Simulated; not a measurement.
# ZrGeSe: structure and electronic properties

This session takes ZrGeSe and sets out to find the equilibrium cell, compute bands, density of states and charges and compare with the cell as listed.

Program: an electronic-structure code. Level of theory: DFT PBE, scalar-relativistic, plane waves, PAW. These are calculated values, not measurements.

## 1. The starting structure

Symmetry: P4/nmm, No. 129, tetragonal system. Conventional cell: a = 3.706 Å, b = 3.706 Å, c = 8.271 Å, α = 90.00°, β = 90.00°, γ = 90.00°. Zr (site symmetry 4mm) has 5 Se at 2.79 to 2.95 Å and 4 Ge at 2.86 Å as nearest neighbours. Around Ge (site symmetry -4m2) lie 4 Ge at 2.62 Å and 4 Zr at 2.86 Å. Se (site symmetry 4mm) has 5 Zr at 2.79 to 2.95 Å as nearest neighbours.

Coordinates:

```
CELL_PARAMETERS angstrom
3.70600 0.00000 0.00000
0.00000 3.70600 0.00000
0.00000 0.00000 8.27100
ATOMIC_POSITIONS crystal
Zr 0.00000 0.50000 0.26300
Zr 0.50000 0.00000 0.73700
Ge 0.00000 0.00000 0.00000
Ge 0.50000 0.50000 0.00000
Se 0.00000 0.50000 0.62000
Se 0.50000 0.00000 0.38000
```

Source of the structure: the Crystallography Open Database.

## 2. Probe: one point at the start

Contents of input.yaml:

```yaml
crystal:
  lattice:
    - [3.706, 0.0, 0.0]
    - [0.0, 3.706, 0.0]
    - [0.0, 0.0, 8.271]
  atoms:
    - { symbol: Zr, position: [0.0, 0.5, 0.263] }
    - { symbol: Zr, position: [0.5, 0.0, 0.737] }
    - { symbol: Ge, position: [0.0, 0.0, 0.0] }
    - { symbol: Ge, position: [0.5, 0.5, 0.0] }
    - { symbol: Se, position: [0.0, 0.5, 0.62] }
    - { symbol: Se, position: [0.5, 0.0, 0.38] }
basis:
  ecutwfc: 420
kpoints:
  mp_grid: { grid: [6, 6, 2] }
hamiltonian:
  xc: pbe
scf:
  occupations: { method: gaussian, width: 0.1 }
output:
  forces: true
  stress: true
  eigenvalues: true
```

On the command line:

```sh
> dft run input.yaml --threads 1 --pin off --max-ram 2560MiB --backend cpu --events-out ev --progress --plain --runs-dir out
```

Standard output, cut to the lines that bear on the results:

```text
Warning: RAYON_NUM_THREADS=1 ignored (pool sized by the plan → 1); use --threads N
[...]
Pseudopotentials: kind: paw
Pseudopotential: Zr, paw, valence charge 12, recommended cutoff 420 eV (normal), Zr.paw
Pseudopotential: Ge, paw, valence charge 14, recommended cutoff 420 eV (normal), Ge.paw
Pseudopotential: Se, paw, valence charge 16, recommended cutoff 420 eV (normal), Se.paw
Functional definition: PBE
[...]
Crystal: 6 atoms, lattice volume = 113.598 Å³
Basis set: ecut = 420 eV, 2219 PW (Γ), exchange–correlation on 50×50×120 points (8 copies of the dense FFT grid, shifted against one another)
Bands: 51, of which v1, the nominal top of the filled ones, is band 42 counted from 1 (41 counted from 0)
[...]
SCF converged after 8 iterations
Free energy (F): -27902.065023 eV
[...]
E sigma→0 (E₀):  -27902.060595 eV
Entropy (-TS):   -0.008856 eV (-1.476 meV/atom)
Fermi energy:    14.081004 eV
[...]
--- Forces (eV/Å), atoms counted from 1 ---
  atom   1  Zr    -0.00000000     0.00000000     0.06360409
  atom   2  Zr     0.00000000     0.00000000    -0.06360409
  atom   3  Ge    -0.00000000     0.00000000    -0.00000000
  atom   4  Ge     0.00000000     0.00000000     0.00000000
  atom   5  Se     0.00000000     0.00000000     0.01486578
  atom   6  Se    -0.00000000     0.00000000    -0.01486578
[...]
--- Stress (GPa, compression-positive) ---
        2.904035      -0.000000      -0.000000
       -0.000000       2.904035      -0.000000
       -0.000000      -0.000000       3.280200
  P = ⅓ Tr σ = 3.0294 GPa (30.294 kbar)
--- Band table (eV; the first three rows and the last of 20) ---
[...]
```

Run time: 8.1 s. Hardware: 1 thread of Arm Neoverse V1, shared host; peak memory 0.42 GiB.

From the probe: pressure 3.0 GPa, largest force 0.06 eV/Å, gap on this mesh none (metal). The gap decides the next run's mesh: 10×10×4 points.

(Continued in part 2 of 3.)
